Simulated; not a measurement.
# GeH+ (singlet): correlated methods under varied settings at distance Ge1–H2 = 2.144 Å

What do other methods and options give for GeH+ (singlet) at this geometry, and how long do they take?

The runs use an electronic-structure code, Gaussian basis; the settings change from run to run.

21 further runs of the same task are left out: 15 that didn't finish, 6 set aside as unsound or not needed.

## 1. What is computed

The geometry derives from a PBE0/def2-TZVP stationary point (not a proven minimum). One bond is set to the value named and the two fragments are kept rigid. No spin-orbit coupling is included. The filled d shell of Ge may be among the frozen orbitals whatever the setting's name suggests; the logs give the count.

2 atoms, charge 1, spin multiplicity 1.

Atoms are counted from 1 here; the program's logs count them from 0.

No contacts short enough for the rule that draws bonds.

As a file:

```xyz
2
charge 1, multiplicity 1
Ge    0.0000    0.0000    0.0000
H     0.0000    0.0000    2.1440
```

## 2. MP2 on UHF/def2-mTZVP

in.yaml reads:

```yaml
crystal:
  periodic: [false, false, false]
  atoms:
    - {symbol: Ge, position_ang: [0.000000, 0.000000, 0.000000]}
    - {symbol: H, position_ang: [0.000000, 0.000000, 2.144000]}
basis:
  gaussian: {orbitals: def2-mTZVP, fitting: {mean_field: def2-universal-jkfit}}
total_charge: 1
magnetization: {spin_polarized: true, initial_magnetization: 0}
correlation: {method: mp2, electrons: all}
```

Started as:

```bash
> dft run in.yaml --threads 1 --pin off --events-out ev --progress --plain --max-ram 2393MiB
```

Log:

```text
Functional definition: HF
  name "HF"
  cite "Fock, Z. Phys. 61, 126 (1930) doi:10.1007/BF01340294"
  parent pbe
  exchange = exact_x
  correlation = 0
284 factors; integrals over basis functions are off by at most 1.1e0 eV
mean field evaluation 1: about -56478.4751 eV, gradient 7.1e0 eV
mean field evaluation 2: about -56479.0977 eV, gradient 1.9e0 eV
mean field evaluation 4: about -56479.1202 eV, gradient 2.2e-1 eV
mean field evaluation 8: about -56479.1754 eV, gradient 6.8e-1 eV
mean field evaluation 16: about -56479.1905 eV, gradient 3.8e-1 eV
mean field evaluation 32: about -56478.5045 eV, gradient 1.1e-6 eV
mean field evaluation 64: about -56478.4575 eV, gradient 1.8e0 eV
mean field -56479.19448888 eV, -2075.5721144934 hartree, gradient 6.4e-7 eV, S^2 0.291090; 11 other end points of the search recorded, 0 dependent functions left out
reference -56479.19448888 eV, -2075.5721144934 hartree; 16, 16 occupied and 23, 23 virtual orbitals, 284 factors
second order -8.27590854 eV of doubles, -0.00000000 eV of singles
Total energy: -56487.47039742 eV, -2075.8762485227 hartree
```

Run time: 1.4 s. Hardware: 1 thread of Arm Neoverse V1, shared host.

From the report: ⟨S²⟩ of the determinant 0.291 (pure singlet: 0.00).

## 3. NEVPT2(8,6)/6-31G

in.yaml reads:

```yaml
crystal:
  periodic: [false, false, false]
  atoms:
    - {symbol: Ge, position_ang: [0.000000, 0.000000, 0.000000]}
    - {symbol: H, position_ang: [0.000000, 0.000000, 2.144000]}
basis:
  gaussian: {orbitals: 6-31G}
total_charge: 1
correlation: {method: sc_nevpt2, electrons: all, active_space: {window: {electrons: 8, orbitals: 6}}}
```

Same command.

Log:

```text
Functional definition: HF
  name "HF"
  cite "Fock, Z. Phys. 61, 126 (1930) doi:10.1007/BF01340294"
  parent pbe
  exchange = exact_x
  correlation = 0
282 factors; integrals over basis functions are off by at most 6.1e-4 eV
mean field evaluation 1: about -56469.6023 eV, gradient 9.0e0 eV
mean field evaluation 2: about -56469.6021 eV, gradient 8.9e0 eV
mean field evaluation 4: about -56470.1558 eV, gradient 4.1e-1 eV
mean field evaluation 8: about -56470.1566 eV, gradient 6.2e-5 eV
mean field -56470.15658279 eV, -2075.2399775707 hartree, gradient 6.8e-7 eV, S^2 0.000000; 0 other end points of the search recorded, 0 dependent functions left out; unrestricted orbitals would lower it
reference -56470.15658279 eV, -2075.2399775707 hartree; 16, 16 occupied and 15, 15 virtual orbitals, 282 factors
state -56471.51267089 eV, -2075.2898128890 hartree
state -56471.51267089 eV, -2075.2898128890 hartree; corrected -56477.38450119 eV, -2075.5055986725 hartree
WARN: 1 active orbitals are nearly empty or full. The corrections depend on them more than the energy does, and are more stable in an active space without them
Total energy: -56477.38450119 eV, -2075.5055986725 hartree
```

Run time: 0.99 s. Hardware: 1 thread of Arm Neoverse V1, shared host.

From the report: 113 determinants; active occupations 2.00, 2.00, 1.96, 1.87, 0.13, 0.04. The report marks this result as in doubt.

## 4. CCSDT(Q)/B/STO-3G

in.yaml reads:

```yaml
crystal:
  periodic: [false, false, false]
  atoms:
    - {symbol: Ge, position_ang: [0.000000, 0.000000, 0.000000]}
    - {symbol: H, position_ang: [0.000000, 0.000000, 2.144000]}
basis:
  gaussian: {orbitals: STO-3G, point_charges: [{charge: 0.50, position_ang: [3.273, 0.875, 0.169]}]}
total_charge: 1
magnetization: {spin_polarized: false}
hamiltonian: {xc: {name: r2SCAN}}
correlation: {method: ccsdt_q_b, electrons: valence}
output: {forces: true}
```

The command is unchanged.

Log, shortened:

```text
Functional definition: r2SCAN
  name "r2SCAN"
  cite "Furness, Kaplan, Ning, Perdew & Sun, J. Phys. Chem. Lett. 11, 8208 (2020) doi:10.1021/acs.jpclett.0c02405"
  cite "Furness, Kaplan, Ning, Perdew & Sun, J. Phys. Chem. Lett. 11, 9248 (2020) doi:10.1021/acs.jpclett.0c03077"
  parent r2scan
[...]
201 factors; integrals over basis functions are off by at most 3.6e-8 eV
[...]
mean field -55870.36183325 eV, -2053.1979270804 hartree, gradient 3.8e-6 eV, S^2 0.000000; 1 other end points of the search recorded, 0 dependent functions left out
9 core orbitals not correlated: weight in the atoms' cores, before any rotation towards them, 1.000 or more for the frozen orbitals, at most 0.000 for the correlated occupied ones
reference -55834.48381208 eV, -2051.8794341214 hartree; 7, 7 occupied and 3, 3 virtual orbitals, 201 factors
second order -1.24647349 eV of doubles, -0.08900545 eV of singles
cycle   1  -1.82585633 eV  change   -4.9e-1 eV  update   9.1e-2
[...]
cycle  15  -2.21712905 eV  change    2.8e-7 eV  update   8.1e-7
perturbative correction -0.00153444 eV, -0.0000563895 hartree
[...]
Total energy: -55836.70247557 eV, -2051.9609685008 hartree
Atom 0 at     0.000000     0.000000     0.000000 Å, force    -0.599348    -0.160229     3.470937 eV/Å
Atom 1 at     0.000000     0.000000     2.144000 Å, force    -0.028428    -0.007600    -3.484729 eV/Å
Dipole moment:    -0.077834    -0.020808     0.064164 e Å
```

Run time: 6.5 s. Hardware: 1 thread of Arm Neoverse V1, shared host.

From the report: correlation -2.2187 eV; T1 0.014; largest double amplitude 0.28. The orbitals are Kohn-Sham ones, so correlation energy and T1 don't compare with those on Hartree-Fock orbitals.

## 5. HF/cc-pVTZ

in.yaml reads:

```yaml
crystal:
  periodic: [false, false, false]
  atoms:
    - {symbol: Ge, position_ang: [0.000000, 0.000000, 0.000000]}
    - {symbol: H, position_ang: [0.000000, 0.000000, 2.144000]}
basis:
  gaussian: {orbitals: cc-pVTZ}
total_charge: 1
magnetization: {spin_polarized: false}
hamiltonian: {xc: hf}
output: {orbitals: {seedname: orbitals}}
```

Launched as before.

Log:

```text
Functional definition: HF
  name "HF"
  cite "Fock, Z. Phys. 61, 126 (1930) doi:10.1007/BF01340294"
  parent pbe
  exchange = exact_x
  correlation = 0
527 factors; their error is unknown
mean field evaluation 1: about -56478.8651 eV, gradient 9.5e0 eV
mean field evaluation 2: about -56479.4772 eV, gradient 2.4e0 eV
mean field evaluation 4: about -56479.5042 eV, gradient 2.2e-1 eV
mean field evaluation 8: about -56480.3608 eV, gradient 1.0e-1 eV
mean field -56480.36079739 eV, -2075.6149755406 hartree, gradient 1.3e-5 eV, S^2 0.000000; 0 other end points of the search recorded, 0 dependent functions left out
reference -56480.36079739 eV, -2075.6149755406 hartree; 16, 16 occupied and 41, 41 virtual orbitals, 527 factors
Total energy: -56480.36079739 eV, -2075.6149755406 hartree
```

Run time: 0.27 s. Hardware: 1 thread of Arm Neoverse V1, shared host.

## 6. CCSD on RHF/cc-pVQZ

in.yaml reads:

```yaml
crystal:
  periodic: [false, false, false]
  atoms:
    - {symbol: Ge, position_ang: [0.000000, 0.000000, 0.000000]}
    - {symbol: H, position_ang: [0.000000, 0.000000, 2.144000]}
basis:
  gaussian: {orbitals: cc-pVQZ}
total_charge: 1
magnetization: {spin_polarized: false}
correlation: {method: ccsd, electrons: outside_noble_gas}
accuracy: high
```

Same command.

Log, shortened:

```text
Functional definition: HF
  name "HF"
  cite "Fock, Z. Phys. 61, 126 (1930) doi:10.1007/BF01340294"
  parent pbe
[...]
1266 factors; integrals over basis functions are off by at most 4.6e-9 eV
[...]
mean field -56480.44090710 eV, -2075.6179195182 hartree, gradient 8.1e-9 eV, S^2 0.000000; 0 other end points of the search recorded, 0 dependent functions left out; unrestricted orbitals would lower it
14 core orbitals not correlated: weight in the atoms' cores, before any rotation towards them, 1.000 or more for the frozen orbitals, at most 0.000 for the correlated occupied ones
reference -56480.44090710 eV, -2075.6179195182 hartree; 2, 2 occupied and 82, 82 virtual orbitals, 1266 factors
second order -1.99399358 eV of doubles, -0.00000000 eV of singles
cycle   1  -2.35818725 eV  change   -3.6e-1 eV  update   6.9e-2
[...]
cycle  21  -2.63822276 eV  change  -2.5e-11 eV  update  3.6e-10
Total energy: -56483.07912987 eV, -2075.7148724165 hartree
```

Wall time 6.5 s (1 thread of Arm Neoverse V1, shared host); peak memory 0.4 GiB.

From the report: correlation -2.6382 eV; T1 0.019; largest double amplitude 0.18.

## 7. BCCD on UHF/aug-cc-pVDZ

in.yaml reads:

```yaml
crystal:
  periodic: [false, false, false]
  atoms:
    - {symbol: Ge, position_ang: [0.000000, 0.000000, 0.000000]}
    - {symbol: H, position_ang: [0.000000, 0.000000, 2.144000]}
basis:
  gaussian: {orbitals: aug-cc-pVDZ}
total_charge: 1
magnetization: {spin_polarized: true, initial_magnetization: 0}
correlation: {method: bccd, electrons: outside_noble_gas}
```

Launched as before.

Log, shortened:

```text
Functional definition: HF
  name "HF"
  cite "Fock, Z. Phys. 61, 126 (1930) doi:10.1007/BF01340294"
  parent pbe
[...]
493 factors; integrals over basis functions are off by at most 8.8e-4 eV
[...]
mean field -56478.52713485 eV, -2075.5475896849 hartree, gradient 2.7e-6 eV, S^2 0.245249; 9 other end points of the search recorded, 0 dependent functions left out
determinant -56478.52713485 eV, -2075.5475896849 hartree, with singles and doubles -56480.84680760 eV, -2075.6328360865 hartree
determinant -56477.82766169 eV, -2075.5218845204 hartree, with singles and doubles -56479.21401299 eV, -2075.5728319912 hartree
14 core orbitals not correlated: weight in the atoms' cores, before any rotation towards them, 1.000 or more for the frozen orbitals, at most 0.000 for the correlated occupied ones
reference -56478.52713485 eV, -2075.5475896849 hartree; 2, 2 occupied and 29, 29 virtual orbitals, 493 factors
second order -1.39861670 eV of doubles, -0.00000000 eV of singles
cycle   1  -2.37285720 eV  change   -9.2e-2 eV  update   3.8e-2
[...]
cycle  11  -2.33353109 eV  change    2.4e-6 eV  update   2.5e-6
Total energy: -56480.86066594 eV, -2075.6333453708 hartree
```

Wall time 2.7 s (1 thread of Arm Neoverse V1, shared host).

From the report: ⟨S²⟩ of the determinant 0.245 (pure singlet: 0.00); correlation -2.3335 eV; largest double amplitude 0.17.

## 8. MRCISD+Q(relaxed)(4,2)/def2-mTZVP

in.yaml reads:

```yaml
crystal:
  periodic: [false, false, false]
  atoms:
    - {symbol: Ge, position_ang: [0.000000, 0.000000, 0.000000]}
    - {symbol: H, position_ang: [0.000000, 0.000000, 2.144000]}
basis:
  gaussian: {orbitals: def2-mTZVP}
total_charge: 1
correlation: {method: fic_mrcisd_q_relaxed, electrons: valence, active_space: {window: {electrons: 4, orbitals: 2}}}
```

Same command.

Log, shortened:

```text
Functional definition: HF
  name "HF"
  cite "Fock, Z. Phys. 61, 126 (1930) doi:10.1007/BF01340294"
  parent pbe
[...]
375 factors; integrals over basis functions are off by at most 6.3e-4 eV
[...]
mean field -56479.11993771 eV, -2075.5693747885 hartree, gradient 1.3e-6 eV, S^2 0.000000; 0 other end points of the search recorded, 0 dependent functions left out; unrestricted orbitals would lower it
reference -56479.11993771 eV, -2075.5693747885 hartree; 16, 16 occupied and 23, 23 virtual orbitals, 375 factors
state -56479.11993771 eV, -2075.5693747885 hartree
contracted CI cycle   1: correlation 0.00000000 eV, 0.0000000000 hartree, residual 2.65e1 eV
contracted CI cycle   2: correlation -4.40629916 eV, -0.1619285075 hartree, residual 5.53e0 eV
contracted CI cycle   3: correlation -4.81885481 eV, -0.1770896480 hartree, residual 2.04e0 eV
contracted CI cycle   4: correlation -4.88182648 eV, -0.1794038140 hartree, residual 6.81e-1 eV
contracted CI cycle   5: correlation -4.88821931 eV, -0.1796387464 hartree, residual 2.18e-1 eV
contracted CI cycle   6: correlation -4.88871906 eV, -0.1796571117 hartree, residual 5.23e-2 eV
contracted CI cycle   7: correlation -4.88876351 eV, -0.1796587452 hartree, residual 1.92e-2 eV
contracted CI cycle   8: correlation -4.88876790 eV, -0.1796589064 hartree, residual 5.82e-3 eV
contracted CI cycle   9: correlation -4.88876833 eV, -0.1796589225 hartree, residual 2.02e-3 eV
contracted CI cycle  10: correlation -4.88876839 eV, -0.1796589244 hartree, residual 6.82e-4 eV
state -56479.11993771 eV, -2075.5693747885 hartree; corrected -56484.46990847 eV, -2075.7659825875 hartree
Total energy: -56484.46990847 eV, -2075.7659825875 hartree
```

Run time: 0.63 s. Hardware: 1 thread of Arm Neoverse V1, shared host.

From the report: 1 determinant; active occupations 2.00, 2.00.

## 9. HF/cc-pVTZ

in.yaml reads:

```yaml
crystal:
  periodic: [false, false, false]
  atoms:
    - {symbol: Ge, position_ang: [0.000000, 0.000000, 0.000000]}
    - {symbol: H, position_ang: [0.000000, 0.000000, 2.144000]}
basis:
  gaussian: {orbitals: cc-pVTZ}
total_charge: 1
magnetization: {spin_polarized: false}
hamiltonian: {xc: hf}
output: {forces: true, orbitals: {seedname: orbitals}}
```

The command is unchanged.

Log:

```text
Functional definition: HF
  name "HF"
  cite "Fock, Z. Phys. 61, 126 (1930) doi:10.1007/BF01340294"
  parent pbe
  exchange = exact_x
  correlation = 0
357 factors; integrals over basis functions are off by at most 1.1e-3 eV
mean field evaluation 1: about -56479.7269 eV, gradient 9.6e0 eV
mean field evaluation 2: about -56479.7256 eV, gradient 9.6e0 eV
mean field evaluation 4: about -56480.3576 eV, gradient 7.0e-1 eV
mean field evaluation 8: about -56480.3614 eV, gradient 3.4e-4 eV
mean field -56480.36144270 eV, -2075.6149992554 hartree, gradient 9.3e-6 eV, S^2 0.000000; 0 other end points of the search recorded, 0 dependent functions left out
the calculation of the forces begins
reference -56480.36144270 eV, -2075.6149992554 hartree; 16, 16 occupied and 41, 41 virtual orbitals, 357 factors
Total energy: -56480.36144270 eV, -2075.6149992554 hartree
Atom 0 at     0.000000     0.000000     0.000000 Å, force     0.000000     0.000000     3.426682 eV/Å
Atom 1 at     0.000000     0.000000     2.144000 Å, force    -0.000000    -0.000000    -3.426682 eV/Å
Dipole moment:    -0.000000     0.000000    -0.080025 e Å
```

It took 0.45 s on 1 thread of Arm Neoverse V1, shared host.

## 10. BCCD(T) on RHF/cc-pVDZ

in.yaml reads:

```yaml
crystal:
  periodic: [false, false, false]
  atoms:
    - {symbol: Ge, position_ang: [0.000000, 0.000000, 0.000000]}
    - {symbol: H, position_ang: [0.000000, 0.000000, 2.144000]}
basis:
  gaussian: {orbitals: cc-pVDZ}
total_charge: 1
magnetization: {spin_polarized: false}
correlation: {method: bccd_t, electrons: outside_noble_gas}
```

The command is unchanged.

Log, shortened:

```text
Functional definition: HF
  name "HF"
  cite "Fock, Z. Phys. 61, 126 (1930) doi:10.1007/BF01340294"
  parent pbe
[...]
371 factors; integrals over basis functions are off by at most 1.8e-3 eV
[...]
mean field -56478.41768506 eV, -2075.5435674795 hartree, gradient 1.3e-6 eV, S^2 0.000000; 0 other end points of the search recorded, 0 dependent functions left out; unrestricted orbitals would lower it
14 core orbitals not correlated: weight in the atoms' cores, before any rotation towards them, 1.000 or more for the frozen orbitals, at most 0.000 for the correlated occupied ones
reference -56478.41768506 eV, -2075.5435674795 hartree; 2, 2 occupied and 16, 16 virtual orbitals, 371 factors
second order -1.59515847 eV of doubles, -0.00000000 eV of singles
cycle   1  -2.03932611 eV  change   -4.4e-1 eV  update   7.4e-2
[...]
cycle  11  -2.33590378 eV  change    6.0e-7 eV  update   2.7e-7
perturbative correction -0.04623660 eV, -0.0016991639 hartree
Total energy: -56480.79982544 eV, -2075.6311095239 hartree
```

Wall time 0.42 s (1 thread of Arm Neoverse V1, shared host).

From the report: correlation -2.3821 eV; largest double amplitude 0.21.

## 11. All runs side by side

Where basis and cores are those of an earlier FCI/cc-pVQZ run (-56483.1586 eV), and the state is the same kind, the miss against it is given. † marks a result that the program doubts.

```
                                                        level         correlated  functions  energy (eV)  from FCI (meV)    time
                                        MP2 on UHF/def2-mTZVP                all         39  -56487.4704                   1.4 s
                                          NEVPT2(8,6)/6-31G †                all         31  -56477.3845                  0.99 s
CCSDT(Q)/B/STO-3G (beside a point charge, on r2SCAN orbitals)            valence         19  -55836.7025                   6.5 s
                                                   HF/cc-pVTZ                            57  -56480.3608                  0.27 s
                                          CCSD on RHF/cc-pVQZ  outside noble gas         98  -56483.0791            79.5   6.5 s
                                      BCCD on UHF/aug-cc-pVDZ  outside noble gas         45  -56480.8607                   2.7 s
                            MRCISD+Q(relaxed)(4,2)/def2-mTZVP            valence         39  -56484.4699                  0.63 s
                                                   HF/cc-pVTZ                            57  -56480.3614                  0.45 s
                                       BCCD(T) on RHF/cc-pVDZ  outside noble gas         32  -56480.7998                  0.42 s
```

## 12. Summary of results

```
quantity                                                                 value
    runs                                                                     9
quickest                                                    HF/cc-pVTZ, 0.27 s
 slowest  CCSDT(Q)/B/STO-3G (beside a point charge, on r2SCAN orbitals), 6.5 s
```

**Reading.** Total energies in different bases, with other cores or another treatment of relativity can't be set against each other. CCSDT(Q)/B/STO-3G (beside a point charge, on r2SCAN orbitals) took 24 times as long as HF/cc-pVTZ; the jobs differ in more than the method.
